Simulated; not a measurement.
**C₅H₁₂O₂: a spread of methods and bases**

Aim: run C₅H₁₂O₂ under a spread of inputs, and see what each costs and gives.

Program: an electronic-structure code, Gaussian basis. Level of theory: the settings change from run to run. These are calculated values, not measurements.

## 1. The relaxed structure

The geometry comes from an earlier relaxation with PBE0-D4 in a triple-zeta def2 set; it is a stationary point, not always the lowest conformer.

SMILES `COC(C)(C)OC`, 19 atoms, charge 0, spin multiplicity 1.

Atoms are counted from 1 here; the program's logs count them from 0.

Bond lengths: C1–O2 1.408 Å, C1–H8 1.090 Å, C1–H9 1.095 Å, C1–H10 1.096 Å, O2–C3 1.411 Å, C3–C4 1.517 Å, C3–C5 1.517 Å, C3–O6 1.411 Å, C4–H11 1.090 Å, C4–H12 1.090 Å, C4–H13 1.091 Å, C5–H14 1.091 Å, C5–H15 1.090 Å, C5–H16 1.090 Å, O6–C7 1.408 Å, C7–H17 1.096 Å, C7–H18 1.090 Å, C7–H19 1.095 Å. Angles: O2–C1–H8 106.7°, O2–C1–H9 111.7°, O2–C1–H10 111.9°, H8–C1–H9 109.0°, H8–C1–H10 108.5°, H9–C1–H10 108.9°, C1–O2–C3 115.9°, O2–C3–C4 112.6°, O2–C3–C5 104.8°, O2–C3–O6 110.7°, C4–C3–C5 111.5°, C4–C3–O6 104.8°, C5–C3–O6 112.6°, C3–C4–H11 109.7°, C3–C4–H12 110.8°, C3–C4–H13 110.1°, H11–C4–H12 107.9°, H11–C4–H13 109.0° and more.

## 2. BLYP/STO-3G

Options: the search for lower states set to light.

File in.yaml:

```yaml
crystal:
  periodic: [false, false, false]
  atoms:
    - {symbol: C, position_ang: [1.306005, -1.611186, -0.433306]}
    - {symbol: O, position_ang: [0.913577, -0.635065, 0.501779]}
    - {symbol: C, position_ang: [0.109594, 0.411139, 0.001593]}
    - {symbol: C, position_ang: [0.751064, 1.128191, -1.171736]}
    - {symbol: C, position_ang: [-0.092109, 1.343837, 1.181312]}
    - {symbol: O, position_ang: [-1.107504, -0.092413, -0.504597]}
    - {symbol: C, position_ang: [-1.935533, -0.750426, 0.424155]}
    - {symbol: H, position_ang: [1.691027, -2.455439, 0.139298]}
    - {symbol: H, position_ang: [0.462491, -1.948851, -1.043610]}
    - {symbol: H, position_ang: [2.100821, -1.248146, -1.094833]}
    - {symbol: H, position_ang: [0.161220, 2.007844, -1.430885]}
    - {symbol: H, position_ang: [0.787929, 0.479783, -2.047482]}
    - {symbol: H, position_ang: [1.762797, 1.442867, -0.911649]}
    - {symbol: H, position_ang: [-0.812468, 2.122228, 0.925460]}
    - {symbol: H, position_ang: [0.856824, 1.811276, 1.445679]}
    - {symbol: H, position_ang: [-0.448519, 0.793495, 2.052415]}
    - {symbol: H, position_ang: [-2.445453, -0.044730, 1.089831]}
    - {symbol: H, position_ang: [-2.688602, -1.286837, -0.153799]}
    - {symbol: H, position_ang: [-1.373193, -1.467564, 1.030365]}
basis:
  gaussian: {orbitals: STO-3G}
hamiltonian: {xc: {name: BLYP}}
scf: {lower_state_search: light}
output: {forces: true}
```

On the command line:

```sh
$ dft run in.yaml --threads 2 --pin off --events-out ev --progress --plain --max-ram 32768MiB --backend cpu
```

Output, cut to the lines that bear on the results:

```text
Functional definition: BLYP
  name "BLYP"
  cite "Becke, Phys. Rev. A 38, 3098 (1988) doi:10.1103/PhysRevA.38.3098"
  cite "Lee, Yang & Parr, Phys. Rev. B 37, 785 (1988) doi:10.1103/PhysRevB.37.785"
[...]
685 factors; integrals over basis functions are off by at most 4.9e-5 eV
[...]
mean field -9347.68052547 eV, -343.5209232256 hartree, gradient 5.3e-5 eV, S^2 0.000000; 0 other end points of the search recorded, 0 dependent functions left out
[...]
reference -9347.68083632 eV, -343.5209346491 hartree; 29, 29 occupied and 18, 18 virtual orbitals, 685 factors
Total energy: -9347.68083632 eV, -343.5209346491 hartree
Atom 0 at     1.306005    -1.611186    -0.433306 Å, force     0.172329    -0.675686    -1.280694 eV/Å
Atom 1 at     0.913577    -0.635065     0.501779 Å, force     1.446293    -0.494060     4.270471 eV/Å
Atom 2 at     0.109594     0.411139     0.001593 Å, force     0.065769     0.246815     0.000928 eV/Å
Atom 3 at     0.751064     1.128191    -1.171736 Å, force     0.462946     1.014655    -1.387728 eV/Å
Atom 4 at    -0.092109     1.343837     1.181312 Å, force     0.100843     1.100373     1.395966 eV/Å
Atom 5 at    -1.107504    -0.092413    -0.504597 Å, force    -1.492034     0.322334    -4.271155 eV/Å
Atom 6 at    -1.935533    -0.750426     0.424155 Å, force    -0.488301    -0.509473     1.276132 eV/Å
Atom 7 at     1.691027    -2.455439     0.139298 Å, force     0.371843    -0.819738     0.456254 eV/Å
Atom 8 at     0.462491    -1.948851    -1.043610 Å, force    -0.651623    -0.487193    -0.763443 eV/Å
Atom 9 at     2.100821    -1.248146    -1.094833 Å, force     0.768361     0.083509    -0.794325 eV/Å
Atom 10 at     0.161220     2.007844    -1.430885 Å, force    -0.277762     0.612184    -0.220863 eV/Å
Atom 11 at     0.787929     0.479783    -2.047482 Å, force     0.054035    -0.360460    -0.533175 eV/Å
Atom 12 at     1.762797     1.442867    -0.911649 Å, force     0.604915     0.208438     0.107265 eV/Å
Atom 13 at    -0.812468     2.122228     0.925460 Å, force    -0.420693     0.482650    -0.104589 eV/Å
Atom 14 at     0.856824     1.811276     1.445679 Å, force     0.545207     0.391094     0.224754 eV/Å
Atom 15 at    -0.448519     0.793495     2.052415 Å, force    -0.227304    -0.289563     0.530631 eV/Å
Atom 16 at    -2.445453    -0.044730     1.089831 Å, force    -0.626366     0.449114     0.796387 eV/Å
Atom 17 at    -2.688602    -1.286837    -0.153799 Å, force    -0.729653    -0.522562    -0.461451 eV/Å
Atom 18 at    -1.373193    -1.467564     1.030365 Å, force     0.321195    -0.752432     0.758634 eV/Å
Dipole moment:     0.003101     0.011628     0.000044 e Å
```

Wall time 1.7 s (2 threads of AMD EPYC 7R13, shared host).

Largest force 4.536 eV/Å, dipole 0.06 D.

## 3. r2SCAN/aug-cc-pVDZ

Options: charge -1, multiplicity 2, atoms shaken by 0.15 Å.

File in.yaml:

```yaml
crystal:
  periodic: [false, false, false]
  atoms:
    - {symbol: C, position_ang: [1.209320, -1.666809, -0.434146]}
    - {symbol: O, position_ang: [0.865426, -0.586105, 0.614756]}
    - {symbol: C, position_ang: [0.333078, 0.298143, 0.092954]}
    - {symbol: C, position_ang: [0.696382, 0.747845, -1.139737]}
    - {symbol: C, position_ang: [0.155012, 1.395810, 1.505591]}
    - {symbol: O, position_ang: [-1.424967, 0.165316, -0.563928]}
    - {symbol: C, position_ang: [-1.783587, -0.670317, 0.219715]}
    - {symbol: H, position_ang: [1.693721, -2.357978, 0.285688]}
    - {symbol: H, position_ang: [0.521057, -2.265393, -1.098455]}
    - {symbol: H, position_ang: [1.967381, -1.310201, -1.210505]}
    - {symbol: H, position_ang: [0.124479, 2.058806, -1.616419]}
    - {symbol: H, position_ang: [0.702684, 0.605150, -1.803599]}
    - {symbol: H, position_ang: [1.539960, 1.608941, -1.066750]}
    - {symbol: H, position_ang: [-1.190569, 2.045498, 0.905642]}
    - {symbol: H, position_ang: [0.989034, 1.619459, 1.510942]}
    - {symbol: H, position_ang: [-0.481745, 1.029727, 2.170213]}
    - {symbol: H, position_ang: [-2.260113, -0.066652, 1.235921]}
    - {symbol: H, position_ang: [-2.449811, -1.335815, -0.285621]}
    - {symbol: H, position_ang: [-1.256054, -1.372023, 1.000775]}
basis:
  gaussian: {orbitals: aug-cc-pVDZ}
total_charge: -1
magnetization: {spin_polarized: true, initial_magnetization: 1}
hamiltonian: {xc: {name: r2SCAN}}
```

Same command.

Output, cut to the lines that bear on the results:

```text
Functional definition: r2SCAN
  name "r2SCAN"
  cite "Furness, Kaplan, Ning, Perdew & Sun, J. Phys. Chem. Lett. 11, 8208 (2020) doi:10.1021/acs.jpclett.0c02405"
  cite "Furness, Kaplan, Ning, Perdew & Sun, J. Phys. Chem. Lett. 11, 9248 (2020) doi:10.1021/acs.jpclett.0c03077"
  parent r2scan
[...]
2284 factors; their error is unknown
[...]
mean field -9449.46596722 eV, -347.2614692173 hartree, gradient 8.3e-6 eV, S^2 0.752695; 10 other end points of the search recorded, 0 dependent functions left out
reference -9449.46601873 eV, -347.2614711102 hartree; 30, 29 occupied and 239, 240 virtual orbitals, 2284 factors
Total energy: -9449.46601873 eV, -347.2614711102 hartree
```

It took 2.6 min on 2 threads of AMD EPYC 7R13, shared host; peak memory 1.6 GiB.

⟨S²⟩ 0.753.

## 4. LC-wPBE/cc-pVDZ

Set apart from the defaults: unrestricted orbitals, coordinates scaled by 1.25, finite nuclei.

File in.yaml:

```yaml
crystal:
  periodic: [false, false, false]
  atoms:
    - {symbol: C, position_ang: [1.632506, -2.013982, -0.541632]}
    - {symbol: O, position_ang: [1.141972, -0.793831, 0.627223]}
    - {symbol: C, position_ang: [0.136992, 0.513923, 0.001991]}
    - {symbol: C, position_ang: [0.938830, 1.410239, -1.464670]}
    - {symbol: C, position_ang: [-0.115136, 1.679796, 1.476640]}
    - {symbol: O, position_ang: [-1.384380, -0.115516, -0.630746]}
    - {symbol: C, position_ang: [-2.419416, -0.938032, 0.530194]}
    - {symbol: H, position_ang: [2.113784, -3.069299, 0.174123]}
    - {symbol: H, position_ang: [0.578114, -2.436064, -1.304513]}
    - {symbol: H, position_ang: [2.626026, -1.560182, -1.368541]}
    - {symbol: H, position_ang: [0.201525, 2.509805, -1.788606]}
    - {symbol: H, position_ang: [0.984911, 0.599728, -2.559352]}
    - {symbol: H, position_ang: [2.203496, 1.803583, -1.139561]}
    - {symbol: H, position_ang: [-1.015585, 2.652785, 1.156825]}
    - {symbol: H, position_ang: [1.071030, 2.264095, 1.807099]}
    - {symbol: H, position_ang: [-0.560649, 0.991869, 2.565518]}
    - {symbol: H, position_ang: [-3.056817, -0.055913, 1.362288]}
    - {symbol: H, position_ang: [-3.360752, -1.608547, -0.192248]}
    - {symbol: H, position_ang: [-1.716492, -1.834456, 1.287956]}
basis:
  gaussian: {orbitals: cc-pVDZ, nuclear_model: gaussian}
magnetization: {spin_polarized: true, initial_magnetization: 0}
hamiltonian: {xc: {name: LC-wPBE}}
output: {forces: true}
```

The command is unchanged.

Output, cut to the lines that bear on the results:

```text
Functional definition: LC-wPBE
  name "LC-wPBE"
  cite "Vydrov & Scuseria, J. Chem. Phys. 125, 234109 (2006) doi:10.1063/1.2409292"
  cite "Heyd & Scuseria, J. Chem. Phys. 120, 7274 (2004) doi:10.1063/1.1668634"
  cite "Ernzerhof & Perdew, J. Chem. Phys. 109, 3313 (1998) doi:10.1063/1.476928"
  cite "Perdew, Burke & Ernzerhof, Phys. Rev. Lett. 77, 3865 (1996) doi:10.1103/PhysRevLett.77.3865"
  parent pbe
[...]
1866 factors; their error is unknown
602 factors; integrals over basis functions are off by at most 3.2e-5 eV
[...]
mean field -9451.50081400 eV, -347.3362484572 hartree, gradient 2.8e-5 eV, S^2 0.000000; 0 other end points of the search recorded, 0 dependent functions left out
[...]
reference -9451.50081401 eV, -347.3362484575 hartree; 29, 29 occupied and 129, 129 virtual orbitals, 1866 factors
Total energy: -9451.50081401 eV, -347.3362484575 hartree
[...]
Atom 9 at     2.626026    -1.560182    -1.368541 Å, force    -3.467589    -1.339512     2.994355 eV/Å
Atom 10 at     0.201525     2.509805    -1.788606 Å, force     2.448978    -3.874453     1.283313 eV/Å
Atom 11 at     0.984911     0.599728    -2.559352 Å, force    -0.230461     2.697210     3.947847 eV/Å
Atom 12 at     2.203496     1.803583    -1.139561 Å, force    -4.446807    -1.487225    -0.934629 eV/Å
Atom 13 at    -1.015585     2.652785     1.156825 Å, force     3.114711    -3.510039     0.915265 eV/Å
Atom 14 at     1.071030     2.264095     1.807099 Å, force    -4.050090    -2.131989    -1.306581 eV/Å
Atom 15 at    -0.560649     0.991869     2.565518 Å, force     1.550042     2.253098    -3.928674 eV/Å
Atom 16 at    -3.056817    -0.055913     1.362288 Å, force     2.346495    -2.866078    -3.010677 eV/Å
Atom 17 at    -3.360752    -1.608547    -0.192248 Å, force     3.465356     2.492519     2.237562 eV/Å
Atom 18 at    -1.716492    -1.834456     1.287956 Å, force    -2.216906     3.240157    -2.782533 eV/Å
Dipole moment:    -0.001569    -0.005891    -0.000023 e Å
```

Run time: 7 s. Hardware: 2 threads of AMD EPYC 7R13, shared host.

Largest force 4.865 eV/Å, dipole 0.03 D, ⟨S²⟩ 0.000.

## 5. revPBE0/pcseg-2

This run has charge -1, multiplicity 2, high accuracy.

File in.yaml:

```yaml
crystal:
  periodic: [false, false, false]
  atoms:
    - {symbol: C, position_ang: [1.306005, -1.611186, -0.433306]}
    - {symbol: O, position_ang: [0.913577, -0.635065, 0.501779]}
    - {symbol: C, position_ang: [0.109594, 0.411139, 0.001593]}
    - {symbol: C, position_ang: [0.751064, 1.128191, -1.171736]}
    - {symbol: C, position_ang: [-0.092109, 1.343837, 1.181312]}
    - {symbol: O, position_ang: [-1.107504, -0.092413, -0.504597]}
    - {symbol: C, position_ang: [-1.935533, -0.750426, 0.424155]}
    - {symbol: H, position_ang: [1.691027, -2.455439, 0.139298]}
    - {symbol: H, position_ang: [0.462491, -1.948851, -1.043610]}
    - {symbol: H, position_ang: [2.100821, -1.248146, -1.094833]}
    - {symbol: H, position_ang: [0.161220, 2.007844, -1.430885]}
    - {symbol: H, position_ang: [0.787929, 0.479783, -2.047482]}
    - {symbol: H, position_ang: [1.762797, 1.442867, -0.911649]}
    - {symbol: H, position_ang: [-0.812468, 2.122228, 0.925460]}
    - {symbol: H, position_ang: [0.856824, 1.811276, 1.445679]}
    - {symbol: H, position_ang: [-0.448519, 0.793495, 2.052415]}
    - {symbol: H, position_ang: [-2.445453, -0.044730, 1.089831]}
    - {symbol: H, position_ang: [-2.688602, -1.286837, -0.153799]}
    - {symbol: H, position_ang: [-1.373193, -1.467564, 1.030365]}
basis:
  gaussian: {orbitals: pcseg-2}
total_charge: -1
magnetization: {spin_polarized: true, initial_magnetization: 1}
hamiltonian: {xc: {name: revPBE0}}
accuracy: high
output: {forces: true}
```

On the command line:

```sh
$ dft run in.yaml --threads 2 --pin off --events-out ev --progress --plain --max-ram 32768MiB --backend cuda --devices 0, --max-vram 18GiB
```

Output, cut to the lines that bear on the results:

```text
Functional definition: revPBE0
  name "revPBE0"
  cite "Zhang & Yang, Phys. Rev. Lett. 80, 890 (1998) doi:10.1103/PhysRevLett.80.890"
  cite "Adamo & Barone, J. Chem. Phys. 110, 6158 (1999) doi:10.1063/1.478522"
  cite "Perdew, Burke & Ernzerhof, Phys. Rev. Lett. 77, 3865 (1996) doi:10.1103/PhysRevLett.77.3865"
[...]
7225 factors; integrals over basis functions are off by at most 2.8e-8 eV
[...]
mean field -9471.96989174 eV, -348.0884731897 hartree, gradient 9.1e-8 eV, S^2 0.750389; 9 other end points of the search recorded, 0 dependent functions left out
[...]
reference -9471.96989589 eV, -348.0884733420 hartree; 30, 29 occupied and 348, 349 virtual orbitals, 7225 factors
Total energy: -9471.96989589 eV, -348.0884733420 hartree
Atom 0 at     1.306005    -1.611186    -0.433306 Å, force    -0.022682    -0.052085     0.002913 eV/Å
[...]
Atom 9 at     2.100821    -1.248146    -1.094833 Å, force     0.136780     0.017240    -0.096023 eV/Å
Atom 10 at     0.161220     2.007844    -1.430885 Å, force    -0.074215     0.140112    -0.020722 eV/Å
Atom 11 at     0.787929     0.479783    -2.047482 Å, force     0.053293    -0.065288    -0.117944 eV/Å
Atom 12 at     1.762797     1.442867    -0.911649 Å, force     0.047238     0.030303    -0.046048 eV/Å
Atom 13 at    -0.812468     2.122228     0.925460 Å, force    -0.025973     0.049460     0.046356 eV/Å
Atom 14 at     0.856824     1.811276     1.445679 Å, force     0.134075     0.084434     0.021595 eV/Å
Atom 15 at    -0.448519     0.793495     2.052415 Å, force    -0.078939    -0.030934     0.117551 eV/Å
Atom 16 at    -2.445453    -0.044730     1.089831 Å, force    -0.110232     0.082325     0.096403 eV/Å
Atom 17 at    -2.688602    -1.286837    -0.153799 Å, force    -0.085972    -0.095936    -0.067238 eV/Å
Atom 18 at    -1.373193    -1.467564     1.030365 Å, force    -0.048026    -0.099530     0.042039 eV/Å
Dipole moment:     0.035452     0.133037     0.000518 e Å
```

Wall time 24 s (1 × H100 (card shared with other runs) with 2 threads of AMD EPYC 7R13, shared host); peak host memory 1.8 GiB.

Largest force 0.168 eV/Å, ⟨S²⟩ 0.750.

## 6. wB97X/6-31G*

This run has atoms shaken by 0.08 Å, relativity set to scalar, the search for lower states set to full.

File in.yaml:

```yaml
crystal:
  periodic: [false, false, false]
  atoms:
    - {symbol: C, position_ang: [1.412211, -1.560011, -0.480415]}
    - {symbol: O, position_ang: [0.937041, -0.651486, 0.526004]}
    - {symbol: C, position_ang: [0.097751, 0.329440, -0.000466]}
    - {symbol: C, position_ang: [0.717893, 1.159091, -1.022138]}
    - {symbol: C, position_ang: [-0.174174, 1.374321, 1.186560]}
    - {symbol: O, position_ang: [-0.971904, 0.012315, -0.354506]}
    - {symbol: C, position_ang: [-2.049484, -0.595599, 0.444172]}
    - {symbol: H, position_ang: [1.635344, -2.469728, 0.181878]}
    - {symbol: H, position_ang: [0.426454, -1.828811, -1.041980]}
    - {symbol: H, position_ang: [2.038206, -1.342135, -0.937065]}
    - {symbol: H, position_ang: [0.132864, 2.057620, -1.425641]}
    - {symbol: H, position_ang: [0.750738, 0.422113, -2.002194]}
    - {symbol: H, position_ang: [1.775068, 1.530653, -1.016521]}
    - {symbol: H, position_ang: [-0.833111, 2.232646, 0.693779]}
    - {symbol: H, position_ang: [0.840166, 1.628594, 1.307545]}
    - {symbol: H, position_ang: [-0.518779, 0.730431, 2.081947]}
    - {symbol: H, position_ang: [-2.487966, 0.031434, 1.061140]}
    - {symbol: H, position_ang: [-2.705542, -1.203524, -0.215298]}
    - {symbol: H, position_ang: [-1.369185, -1.590690, 0.900284]}
basis:
  gaussian: {orbitals: "6-31G*"}
hamiltonian: {xc: {name: wB97X}, pseudopotentials: {relativity: scalar}}
scf: {lower_state_search: full}
```

On the command line:

```sh
$ dft run in.yaml --threads 2 --pin off --events-out ev --progress --plain --max-ram 32768MiB --backend cpu
```

Output, cut to the lines that bear on the results:

```text
Functional definition: wB97X
  name "wB97X"
  cite "Chai & Head-Gordon, J. Chem. Phys. 128, 084106 (2008) doi:10.1063/1.2834918"
  cite "Becke, J. Chem. Phys. 107, 8554 (1997) doi:10.1063/1.475007"
[...]
  # The coefficients of nought are those of the uniform gas.
[...]
      + exact_x_lr(omega)
[...]
      + integral(e_c_pw_opposite_spin*poly(b97_u_opposite, 1, cos1, cos2, cos3, cos4))
1641 factors; their error is unknown
364 factors; integrals over basis functions are off by at most 3.7e-6 eV
[...]
mean field -9469.55928614 eV, -347.9998850680 hartree, gradient 3.1e-5 eV, S^2 0.000000; 0 other end points of the search recorded, 0 dependent functions left out
reference -9469.55926073 eV, -347.9998841339 hartree; 29, 29 occupied and 100, 100 virtual orbitals, 1641 factors
Total energy: -9469.55926073 eV, -347.9998841339 hartree
Relativity: scalar
```

It took 8.5 s on 2 threads of AMD EPYC 7R13, shared host.

## 7. revPBE/def2-TZVP

Options: atoms shaken by 0.08 Å, D4 dispersion.

File in.yaml:

```yaml
crystal:
  periodic: [false, false, false]
  atoms:
    - {symbol: C, position_ang: [1.300223, -1.575931, -0.399097]}
    - {symbol: O, position_ang: [0.897805, -0.554949, 0.407187]}
    - {symbol: C, position_ang: [-0.039165, 0.363208, 0.042508]}
    - {symbol: C, position_ang: [0.755643, 1.177972, -1.233860]}
    - {symbol: C, position_ang: [-0.148535, 1.261883, 1.107079]}
    - {symbol: O, position_ang: [-1.111065, -0.096228, -0.531785]}
    - {symbol: C, position_ang: [-1.757549, -0.633574, 0.365135]}
    - {symbol: H, position_ang: [1.797348, -2.492294, 0.042357]}
    - {symbol: H, position_ang: [0.589062, -2.021779, -0.983655]}
    - {symbol: H, position_ang: [2.033462, -1.247812, -1.032045]}
    - {symbol: H, position_ang: [0.024921, 2.026184, -1.461201]}
    - {symbol: H, position_ang: [0.986698, 0.562517, -2.152160]}
    - {symbol: H, position_ang: [1.885121, 1.523955, -0.850841]}
    - {symbol: H, position_ang: [-0.904666, 2.143102, 1.039719]}
    - {symbol: H, position_ang: [0.768630, 1.816313, 1.466824]}
    - {symbol: H, position_ang: [-0.342340, 0.923568, 2.064750]}
    - {symbol: H, position_ang: [-2.489907, 0.062891, 1.077257]}
    - {symbol: H, position_ang: [-2.673890, -1.233664, -0.188646]}
    - {symbol: H, position_ang: [-1.380598, -1.508041, 0.968327]}
basis:
  gaussian: {orbitals: def2-TZVP}
hamiltonian: {xc: {name: revPBE}, dispersion: d4}
```

On the command line:

```sh
$ dft run in.yaml --threads 2 --pin off --events-out ev --progress --plain --max-ram 32768MiB --backend cuda --devices 0, --max-vram 18GiB
```

Output:

```text
Functional definition: revPBE
  name "revPBE"
  cite "Zhang & Yang, Phys. Rev. Lett. 80, 890 (1998) doi:10.1103/PhysRevLett.80.890"
  cite "Perdew, Burke & Ernzerhof, Phys. Rev. Lett. 77, 3865 (1996) doi:10.1103/PhysRevLett.77.3865"
  parameter kappa = 1.245
  parameter beta = 0.06672455060314922
  exchange = pbe_x(kappa = kappa, mu = beta*pi^2/3)
  correlation = pbe_c(beta = beta)
1730 factors; their error is unknown
mean field evaluation 1: about -9450.4708 eV, gradient 9.6e1 eV
mean field evaluation 2: about -9409.1540 eV, gradient 1.6e2 eV
mean field evaluation 4: about -9470.5414 eV, gradient 1.3e1 eV
mean field evaluation 8: about -9470.8543 eV, gradient 3.0e-1 eV
mean field evaluation 16: about -9470.7998 eV, gradient 1.5e-3 eV
mean field -9470.79976483 eV, -348.0454718188 hartree, gradient 7.3e-5 eV, S^2 0.000000; 0 other end points of the search recorded, 0 dependent functions left out
reference -9470.79983174 eV, -348.0454742777 hartree; 29, 29 occupied and 260, 260 virtual orbitals, 1730 factors
Total energy: -9472.21283546 eV, -348.0974012069 hartree
```

Wall time 4.5 s (1 × H100 (card shared with other runs) with 2 threads of AMD EPYC 7R13, shared host); peak host memory 0.81 GiB.

(Part 1 of 2 ends here.)
